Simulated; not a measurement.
# MnSi (P2_13): from the listed cell to zero pressure, part 3 of 4

Aim: the volume at which the pressure of MnSi (P2_13) vanishes.

DFT r²SCAN, scalar-relativistic, plane waves, PAW. The steps go on from the part before.

## Step 4: Volume adjusted, run 3

The COD entry's cell or inner coordinates are ideal or old and differ from later refinements, so a difference from it is no clean test against experiment.

Contents of input.yaml:

```yaml
crystal:
  lattice:
    - [4.5687156836, 0.0, 0.0]
    - [0.0, 4.5687156836, 0.0]
    - [0.0, 0.0, 4.5687156836]
  atoms:
    - { symbol: Mn, position: [0.1397216154, 0.1397216154, 0.1397216154], spin: 2.36 }
    - { symbol: Mn, position: [0.3602783846, 0.8602783846, 0.6397216154], spin: 2.36 }
    - { symbol: Mn, position: [0.6397216154, 0.3602783846, 0.8602783846], spin: 2.36 }
    - { symbol: Mn, position: [0.8602783846, 0.6397216154, 0.3602783846], spin: 2.36 }
    - { symbol: Si, position: [0.8456277523, 0.8456277523, 0.8456277523] }
    - { symbol: Si, position: [0.6543722477, 0.1543722477, 0.3456277523] }
    - { symbol: Si, position: [0.3456277523, 0.6543722477, 0.1543722477] }
    - { symbol: Si, position: [0.1543722477, 0.3456277523, 0.6543722477] }
basis:
  ecutwfc: 500
  ecutrho_ratio: 4
kpoints:
  mp_grid: { grid: [8, 8, 8] }
hamiltonian:
  xc: r2scan
scf:
  occupations: { method: gaussian, width: 0.05 }
output:
  forces: true
  stress: true
  eigenvalues: true
  populations: true
magnetization:
  spin_polarized: true
relax:
  f_tol: 0.04
  max_steps: 40
```

Started as:

```sh
> dft run input.yaml --threads 4 --pin off --max-ram 10240MiB --backend cpu --events-out ev --progress --plain --runs-dir out
```

What it wrote:

```text
Warning: output.stress: scf.convergence.dr2_threshold = 1e-7 eV (the SCF's general default) is looser than the 8e-10 eV advised for a printed stress (1e-10 eV for each atom of the cell: 8). What an SCF threshold leaves in a stress goes as its square root, and in the free energy as the threshold itself, and one threshold admits the most on a small cell: of the crystals measured, under no hybrid functional and no lock of the moments, on runs that ended without the residual-converged pass, on stresses that held no estimate of that error, the worst erred by over 100 MPa in a component at 1e-7 eV an atom and by under 5 at 1e-10. Every solve of this run answers to scf.convergence.dr2_threshold, and the tensor of one is reported: a single SCF on the reported geometry and on this run's grids (its basis.xc_grid and basis.ecutrho_ratio typed), with scf.convergence.dr2_threshold at 8e-10 eV or tighter, prints it and tightens no other solve. Else set scf.convergence.dr2_threshold to 8e-10 eV or tighter. The threshold is an SCF's pass mark: one that does not reach it within its budget of iterations ends unconverged, or closes short of it on a stop that the run arms, and scf.convergence.dr2_threshold's page says what that costs each kind of run
Warning: RAYON_NUM_THREADS=4 ignored (pool sized by the plan → 4); use --threads N
Engine: dft, aarch64-unknown-linux-gnu
Pseudopotentials: kind: paw
Pseudopotential: Mn, paw, valence charge 15, recommended cutoff 500 eV (meta_gga), Mn.paw
Pseudopotential: Si, paw, valence charge 4, recommended cutoff 500 eV (meta_gga), Si.paw
Functional definition: r2SCAN
  parameter k0 = 0.174
  parameter k1 = 0.065
  parameter a1 = 4.9479
  exchange = r2scan_x(k0 = k0, k1 = k1, a1 = a1)
  correlation = r2scan_c
Crystal: 8 atoms, lattice volume = 95.364 Å³
Basis set: ecut = 500 eV, 2469 PW (Γ), exchange–correlation on 144×144×144 points (64 copies of the dense FFT grid, shifted against one another)
Bands: 52, of which v1, the nominal top of the filled ones, is band 38 counted from 1 (37 counted from 0)
Symmetry: 12 space group operations
Space group: P213 (ITA 198), of the structure as read, at distance tolerance 4.6e-5 Å
Magnetic group: BNS 198.9 (UNI 1511), of the structure as read, at distance tolerance 4.6e-5 Å
k-points: 45 of 512 (time reversal used)
Non-local potential: Mn, projectors of the file, l = 0: 3, l = 1: 2, l = 2: 3, l = 3: 1
Non-local potential: Si, projectors of the file, l = 0: 2, l = 1: 2, l = 2: 2
PAW form: soft (Blöchl's): semilocal exchange-correlation on the pseudo side does not see the compensation charge
PAW frozen core: Mn, regenerated for the run's functional (the file was generated under x = pbe(κ = 0.804, μ = 0.2195149727645171), c = pbe(β = 0.06672455060314922))
PAW frozen core: Si, regenerated for the run's functional (the file was generated under x = pbe(κ = 0.804, μ = 0.2195149727645171), c = pbe(β = 0.06672455060314922))
PAW one-centre angular grid: Mn, 590 points (default); XC on 160 Gauss nodes
PAW one-centre angular grid: Si, 302 points (default); XC on 160 Gauss nodes
Initial density: superposition of atomic densities (chi_scale 0.1, normalization cell)
Starting moments: Σ|m| = 9.44 μB on 4 of 8 sites
Initial wavefunctions: pseudopotential atomic-orbital guess
Functional: x = r2scan, c = r2scan; τ floored in thin density (d = 2e-4 eV/Å³)
SCF iter   1: F=—  HF=-18172.421173 eV  |F-HF|=—  |Δ(HF+E_count)|=         —  Δρ=4.37e-2 (↑4.23e-2 ↓4.37e-2)  dr2=5.18e0  dr2_τ=3.74e-2  dr2_m=9.01e-2  M=7.954 μB ∫|m|=9.222 μB  β_m=1.00  ethr=3.10e-3  ⟨swp⟩=7.2  Hψ=18520  notcnv=0  defer=22
Mixer restart at iter 1: flushing history
preconditioner: auto → Kerker (q_TF=auto, 2.627 Å⁻¹)  [metal: Δε(μ)=0.007 eV  Ē_g=7.708 eV  σ=0.050 eV  W_gap=0.07  n_scr=26 (ndim 8)  ℏωp=25.2 eV  f_vac=0.000  D(μ)=2.65/eV (n_scr^D=18)]
spin=Collinear: Kerker preconditioning applied to the charge; magnetization (m = ρ↑ − ρ↓) channel mixes plain (no charge-response kernel on spin).
SCF iter   2: F=—  HF=-18170.846654 eV  |F-HF|=—  |Δ(HF+E_count)|=    1.57e0  Δρ=2.14e-2 (↑1.65e-2 ↓2.14e-2)  dr2=8.59e-1  dr2_τ=1.17e-2  dr2_m=1.16e-1  M=8.042 μB ∫|m|=9.819 μB  β_m=1.00  ethr=3.10e-3  ⟨swp⟩=2.8  Hψ=8981  notcnv=0  defer=488  κ⁻¹=1.0e0(r=1)
SCF iter   3: F=—  HF=-18172.168597 eV  |F-HF|=—  |Δ(HF+E_count)|=    1.32e0  Δρ=1.47e-2 (↑1.47e-2 ↓1.26e-2)  dr2=8.57e-1  dr2_τ=1.26e-3  dr2_m=6.99e-3  M=8.062 μB ∫|m|=10.009 μB  β_m=1.00  ethr=1.13e-3  ⟨swp⟩=2.0  Hψ=5476  notcnv=0  defer=488  κ⁻¹=3.9e-2(r=2)
SCF iter   4: F=—  HF=-18173.393913 eV  |F-HF|=—  |Δ(HF+E_count)|=    1.23e0  Δρ=1.25e-2 (↑1.25e-2 ↓1.04e-2)  dr2=6.88e-1  dr2_τ=5.11e-4  dr2_m=6.45e-3  M=8.067 μB ∫|m|=10.043 μB  β_m=1.00  ethr=1.13e-3  ⟨swp⟩=2.0  Hψ=5452  notcnv=0  defer=488  κ⁻¹=3.3e-3(r=3)
SCF iter   5: F=—  HF=-18174.630355 eV  |F-HF|=—  |Δ(HF+E_count)|=    1.24e0  Δρ=6.27e-3 (↑5.84e-3 ↓6.27e-3)  dr2=9.31e-2  dr2_τ=2.04e-3  dr2_m=7.51e-4  M=8.100 μB ∫|m|=10.197 μB  β_m=1.00  ethr=9.05e-4  ⟨swp⟩=3.1  Hψ=9190  notcnv=0  defer=491  κ⁻¹=2.1e-4(r=4)
SCF iter   6: F=—  HF=-18174.855370 eV  |F-HF|=—  |Δ(HF+E_count)|=         —  Δρ=1.84e-3 (↑1.50e-3 ↓1.84e-3)  dr2=5.86e-3  dr2_τ=1.31e-4  dr2_m=1.86e-4  M=8.122 μB ∫|m|=10.272 μB  β_m=1.00  ethr=1.23e-4  ⟨swp⟩=2.9  Hψ=9583  notcnv=0  defer=491
Mixer restart at iter 6: flushing history
SCF iter   7: F=—  HF=-18174.877554 eV  |F-HF|=—  |Δ(HF+E_count)|=   2.22e-2  Δρ=2.14e-3 (↑2.14e-3 ↓1.80e-3)  dr2=8.80e-3  dr2_τ=9.27e-5  dr2_m=4.33e-5  M=8.113 μB ∫|m|=10.254 μB  β_m=1.00  ethr=7.70e-6  ⟨swp⟩=1.7  Hψ=6177  notcnv=0  defer=491  κ⁻¹=1.0e0(r=1)
SCF iter   8: F=—  HF=-18174.877596 eV  |F-HF|=—  |Δ(HF+E_count)|=   4.15e-5  Δρ=2.14e-3 (↑2.14e-3 ↓1.80e-3)  dr2=8.80e-3  dr2_τ=9.30e-5  dr2_m=4.29e-5  M=8.113 μB ∫|m|=10.254 μB  β_m=1.00  ethr=7.70e-6  ⟨swp⟩=1.0  Hψ=4680  notcnv=0  defer=491  κ⁻¹=1.1e-5(r=2)
[... 7 lines left out ...]
SCF 1 converged in 15 iterations: F = -18174.915839 eV  dr2 = 4.73e-6
relax step   1: F+E_penalty+E_count = -18174.91583920 eV  Δ(F+E_penalty+E_count) = +0.000e0 eV  max|allowed force component| = 5.108e-2 eV/Å  Δτ_max = 0.0000 Å  (15 SCF iters, dr2 threshold 4.00e-5 eV, accepted)
Initial density: handed on by an earlier stage of this run
Starting moments: Σ|m| = 9.44 μB on 4 of 8 sites; this step starts from the density that it was given
Initial wavefunctions: those handed on with the density
[... 2 lines left out ...]
preconditioner: auto → Kerker (q_TF=auto, 1.967 Å⁻¹)  [metal: Δε(μ)=0.003 eV  Ē_g=7.364 eV  σ=0.050 eV  W_gap=0.03  n_scr=18 (ndim 8)  ℏωp=25.2 eV  f_vac=0.000  D(μ)=3.06/eV (n_scr^D=26)]
spin=Collinear: Kerker preconditioning applied to the charge; magnetization (m = ρ↑ − ρ↓) channel mixes plain (no charge-response kernel on spin).
SCF iter   2: F=—  HF=-18174.916899 eV  |F-HF|=—  |Δ(HF+E_count)|=   1.82e-3  Δρ=1.26e-4 (↑1.26e-4 ↓1.22e-4)  dr2=5.23e-5  dr2_τ=2.21e-6  dr2_m=1.21e-6  M=8.122 μB ∫|m|=10.273 μB  β_m=1.00  ethr=3.11e-7  ⟨swp⟩=2.0  Hψ=8106  notcnv=0  defer=473  κ⁻¹=1.0e0(r=1)
SCF iter   3: F=—  HF=-18174.916903 eV  |F-HF|=—  |Δ(HF+E_count)|=   4.45e-6  Δρ=8.45e-5 (↑8.45e-5 ↓8.17e-5)  dr2=2.58e-5  dr2_τ=7.10e-8  dr2_m=8.92e-8  M=8.122 μB ∫|m|=10.273 μB  β_m=1.00  ethr=6.88e-8  ⟨swp⟩=1.6  Hψ=5480  notcnv=0  defer=473  κ⁻¹=1.1e-2(r=2)
SCF iter   4: F=—  HF=-18174.916909 eV  |F-HF|=—  |Δ(HF+E_count)|=   5.99e-6  Δρ=3.51e-5 (↑3.30e-5 ↓3.51e-5)  dr2=4.26e-6  dr2_τ=2.28e-8  dr2_m=6.56e-8  M=8.122 μB ∫|m|=10.272 μB  β_m=1.00  ethr=3.39e-8  ⟨swp⟩=2.0  Hψ=7386  notcnv=0  defer=474  κ⁻¹=1.6e-3(r=3)
SCF iter   5: F=—  HF=-18174.916913 eV  |F-HF|=—  |Δ(HF+E_count)|=   3.42e-6  Δρ=1.42e-5 (↑1.38e-5 ↓1.42e-5)  dr2=5.92e-7  dr2_τ=2.82e-9  dr2_m=1.52e-8  M=8.121 μB ∫|m|=10.272 μB  β_m=1.00  ethr=5.61e-9  ⟨swp⟩=2.0  Hψ=7380  notcnv=0  defer=474  κ⁻¹=3.3e-4(r=4)
SCF iter   6: F=—  HF=-18174.916913 eV  |F-HF|=—  |Δ(HF+E_count)|=   5.74e-7  Δρ=8.49e-6 (↑6.28e-6 ↓8.49e-6)  dr2=1.73e-7  dr2_τ=8.21e-10  dr2_m=5.24e-9  M=8.121 μB ∫|m|=10.272 μB  β_m=1.00  ethr=7.79e-10  ⟨swp⟩=2.0  Hψ=6664  notcnv=0  defer=474  κ⁻¹=2.2e-5(r=5)
SCF iter   7: F=—  HF=-18174.916914 eV  |F-HF|=—  |Δ(HF+E_count)|=   2.56e-7  Δρ=3.84e-6 (↑3.84e-6 ↓3.30e-6)  dr2=2.36e-8  dr2_τ=4.45e-10  dr2_m=1.22e-9  M=8.121 μB ∫|m|=10.271 μB  β_m=1.00  ethr=2.27e-10  ⟨swp⟩=2.0  Hψ=7386  notcnv=0  defer=474  κ⁻¹=3.4e-6(r=6)
SCF iter   8: F=-18174.916914 eV  HF=-18174.916914 eV  |F-HF|=5.68e-9  |Δ(HF+E_count)|=   1.37e-8  Δρ=2.74e-6 (↑1.64e-6 ↓2.74e-6)  dr2=5.86e-9  dr2_τ=1.73e-10  dr2_m=9.00e-10  M=8.121 μB ∫|m|=10.271 μB  ethr=3.11e-11  ⟨swp⟩=6.7  Hψ=18251  notcnv=0
SCF 2 converged in 8 iterations: F = -18174.916914 eV  dr2 = 5.86e-9
relax step   2: F+E_penalty+E_count = -18174.91691372 eV  Δ(F+E_penalty+E_count) = -1.075e-3 eV  max|allowed force component| = 2.504e-2 eV/Å  Δτ_max = 0.0034 Å  (8 SCF iters, accepted)
iter 1 solved again at ethr=4.85e-12 eV; its pass at ethr=3.10e-3 eV (dr2=3.68e-9 eV) is discarded
SCF iter   1: F=—  HF=-18174.916914 eV  |F-HF|=—  |Δ(HF+E_count)|=         —  Δρ=2.04e-6 (↑2.04e-6 ↓1.88e-6)  dr2=4.67e-9  dr2_τ=1.31e-10  dr2_m=2.39e-10  M=8.121 μB ∫|m|=10.271 μB  β_m=1.00  ethr=4.85e-12  ⟨swp⟩=2.0  Hψ=16078  notcnv=0
preconditioner: auto → Kerker (q_TF=auto, 1.967 Å⁻¹)  [metal: Δε(μ)=0.003 eV  Ē_g=7.364 eV  σ=0.050 eV  W_gap=0.03  n_scr=18 (ndim 8)  ℏωp=25.2 eV  f_vac=0.000  D(μ)=3.05/eV (n_scr^D=26)]
spin=Collinear: Kerker preconditioning applied to the charge; magnetization (m = ρ↑ − ρ↓) channel mixes plain (no charge-response kernel on spin).
SCF iter   2: F=-18174.916914 eV  HF=-18174.916914 eV  |F-HF|=3.30e-9  |Δ(HF+E_count)|=  4.11e-10  Δρ=2.12e-6 (↑1.07e-6 ↓2.12e-6)  dr2=3.37e-9  dr2_τ=1.23e-10  dr2_m=7.58e-10  M=8.121 μB ∫|m|=10.271 μB  ethr=4.85e-12  ⟨swp⟩=2.0  Hψ=12857  notcnv=0
SCF 3 converged in 2 iterations: F = -18174.916914 eV  dr2 = 3.37e-9
an SCF from ferrimagnetic starting moments (-2.36, 2.36, 2.36, 2.36, 0.00, 0.00, 0.00, 0.00 Bohr magnetons, atom by atom) was not made, so that it is not known whether that order lies lower: the deck asks for what bars it, or types moments that do (magnetization.spin_polarized, in the input reference, names some of the keys), or the run goes by scf.lower_state_search: light, the default, which as a rule tries one only behind a close that has lost an order of both signs, or on which an open d or half-filled 4f shell of a PAW file has lost a moment that was set nearer to Hund's than to what is left; or, under a Hubbard U, one that names an f shell that the input leaves bare beside given moments, or a larger moment for a shell of low spin that is given one. standard, with a start from the atoms, tries one behind each close (in a relaxation, ahead of its steps or at their end). To set out from that order, type those moments (crystal.atoms[].spin; where shells were raised to Hund's moment, beside crystal.symmetry.detect: false) under scf.lower_state_search: light. The bands of the close that named these starting moments, or of the one ahead of a search that led to it (under cold or Methfessel-Paxton smearing those of the Gaussian ahead of it) read a cost of +787.05 meV for the turn to them, carried on from a small turn (+787.05 by the pairs of d shells alone)
SCF converged after 2 iterations
Stability not checked: this state was not tested for a lower state beside it, because the mixer in use, unlike msr1, does not test its closes by its own steps (another_mixer; see scf.mixing.algorithm and scf.lower_state_search)
Magnetization: 8.1211 μB (42.0605 up, 33.9395 down)
Absolute magnetization: 10.2714 μB (∫|ρ↑−ρ↓|, with the PAW one-centre terms)
Spin contamination: 0.4400 ħ² per cell (⟨S²⟩ above its minimum at these occupations)
Per-site moments (μB) at R_I (Å): [(2.2032495026589243, 0.9592066845851116), (2.203249502658924, 0.9592066845851115), (2.203249502658928, 0.9592066845851115), (2.2032495026589243, 0.9592066845851115), (-0.13383833458916253, 0.9592066845851116), (-0.13383833458916244, 0.9592066845851115), (-0.13383833458916203, 0.9592066845851115), (-0.13383833458916222, 0.9592066845851115)]
Free energy (F): -18174.916914 eV
Harris-Foulkes:  -18174.916914 eV  (|F-HF|=3.30e-9)
Internal energy: -18174.913100 eV  (E = F + TS)
E sigma→0 (E₀):  -18174.915007 eV
Entropy (-TS):   -0.003814 eV (-0.477 meV/atom)
Fermi energy:    15.654015 eV
--- Per-component energies (eV) ---
  E_band       = -836.078544
  E_kinetic    = 1411.357061
  E_local      = -8663.714941  (includes V_loc(G=0)·N_el)
  E_nonlocal   = 1062.851004
  E_hartree    = 3717.010417
  E_xc         = -657.868928
  E_vxc        = -866.245622  (∫ρ·V_xc dr)
  E_paw        = -7318.324955  (= ΣΔE_a)
  E_vpaw       = -1268.299302  (= ΣTr[D̂ρ^β])
  E_aug_tail   = -0.000000  (compensation charges beyond the density's cutoff)
  E_vtau       = 53.946678  (kinetic-family band-sum trace: ∫τ·v_τ [+ j·A + Jᵃ·Aᵃ] dr)
  E_ewald      = -7724.784852
  E_core_change = -1.437904  (= ΣΔE_core)
  E_smearing   = -0.003814  (= −TS)
  E_closure    = -0.000000  (closes the sum)
  Σ components = -18174.916914   (vs F -18174.916914, Δ=0.00e0)
--- Forces (eV/Å), atoms counted from 1 ---
  atom   1  Mn    -0.02504191    -0.02504191    -0.02504191
  atom   2  Mn     0.02504191     0.02504191    -0.02504191
  atom   3  Mn    -0.02504191     0.02504191     0.02504191
  atom   4  Mn     0.02504191    -0.02504191     0.02504191
  atom   5  Si    -0.01229299    -0.01229299    -0.01229299
  atom   6  Si     0.01229299     0.01229299    -0.01229299
  atom   7  Si    -0.01229299     0.01229299     0.01229299
  atom   8  Si     0.01229299    -0.01229299     0.01229299
  max |Σ_I F_I| component: 1.04e-16 eV/Å
--- Stress (GPa, compression-positive) ---
       -1.566407      -0.000000       0.000000
       -0.000000      -1.566407       0.000000
        0.000000      -0.000000      -1.566407
  P = ⅓ Tr σ = -1.5664 GPa (-15.664 kbar)
--- Band table (eV; the first three rows and the last of 90) ---
  k-point 0 ↑: bands = ["-67.9797", "-67.9573", "-67.9573", "-67.9573", "-35.5157", "-35.5157", "-35.5157", "-35.4964", "-35.4964", "-35.4964", "-35.4355", "-35.4337", "-35.4337", "-35.4033", "-35.4033", "-35.4033", "2.1638", "7.3409", "7.3409", "7.3409", "10.2174", "10.2174", "10.2174", "11.4489", "11.4489", "11.4489", "11.9160", "12.2157", "12.2157", "12.4817", "12.4817", "12.4817", "13.0917", "13.0917", "13.0917", "14.3755", "14.3755", "14.3755", "14.3906", "14.3906", "15.4003", "15.4003", "15.4003", "18.1382", "18.1382", "18.1382", "18.7646", "18.7646", "19.3307", "19.3307", "19.3307", "21.0301"]
[... 3 lines left out ...]
--- Relaxed structure (2 steps of the walk, 2 accepted, 0 SCFs on fresh bases) ---
  F+E_penalty+E_count = -18174.91691372 eV   max|allowed force component| = 2.504e-2 eV/Å
  atoms:
    - { symbol: Mn, position: [0.13929511820081728, 0.13929511820081728, 0.13929511820081728] }
    - { symbol: Mn, position: [0.3607048817991827, 0.8607048817991826, 0.6392951182008174] }
    - { symbol: Mn, position: [0.6392951182008174, 0.3607048817991827, 0.8607048817991826] }
    - { symbol: Mn, position: [0.8607048817991826, 0.6392951182008174, 0.3607048817991827] }
    - { symbol: Si, position: [0.8454398479401626, 0.8454398479401626, 0.8454398479401626] }
    - { symbol: Si, position: [0.6545601520598373, 0.1545601520598373, 0.34543984794016264] }
    - { symbol: Si, position: [0.34543984794016264, 0.6545601520598373, 0.1545601520598373] }
    - { symbol: Si, position: [0.1545601520598373, 0.34543984794016264, 0.6545601520598373] }
--- Löwdin populations: 8 sites ---
  site symbol       q [e]    m [muB]
     0     Mn     14.5755     2.3637
     1     Mn     14.5755     2.3637
     2     Mn     14.5755     2.3637
     3     Mn     14.5755     2.3637
     4     Si      4.1782    -0.2974
     5     Si      4.1782    -0.2974
     6     Si      4.1782    -0.2974
     7     Si      4.1782    -0.2974
  spilling = 0.012964 (of n_electrons = 76.000000)
```

Wall time 1.7 min (4 threads of Arm Neoverse V1, shared host); peak memory 1 GiB.

How the relaxation went:

| step | energy from step 1 (meV/atom) | largest force component (eV/Å) |
| --- | --- | --- |
| 1 | 0.0 | 0.051 |
| 2 | -0.1 | 0.025 |

Step 1 is the start. The run keeps the 12 symmetry operations that it found, so it can't reach a distortion that breaks them.

In short: volume 11.920 Å³/atom, pressure -1.57 GPa, a metal on this mesh, moments in the atoms' spheres Mn 2.20; Si -0.13 μB.

[end of part 3 of 4]
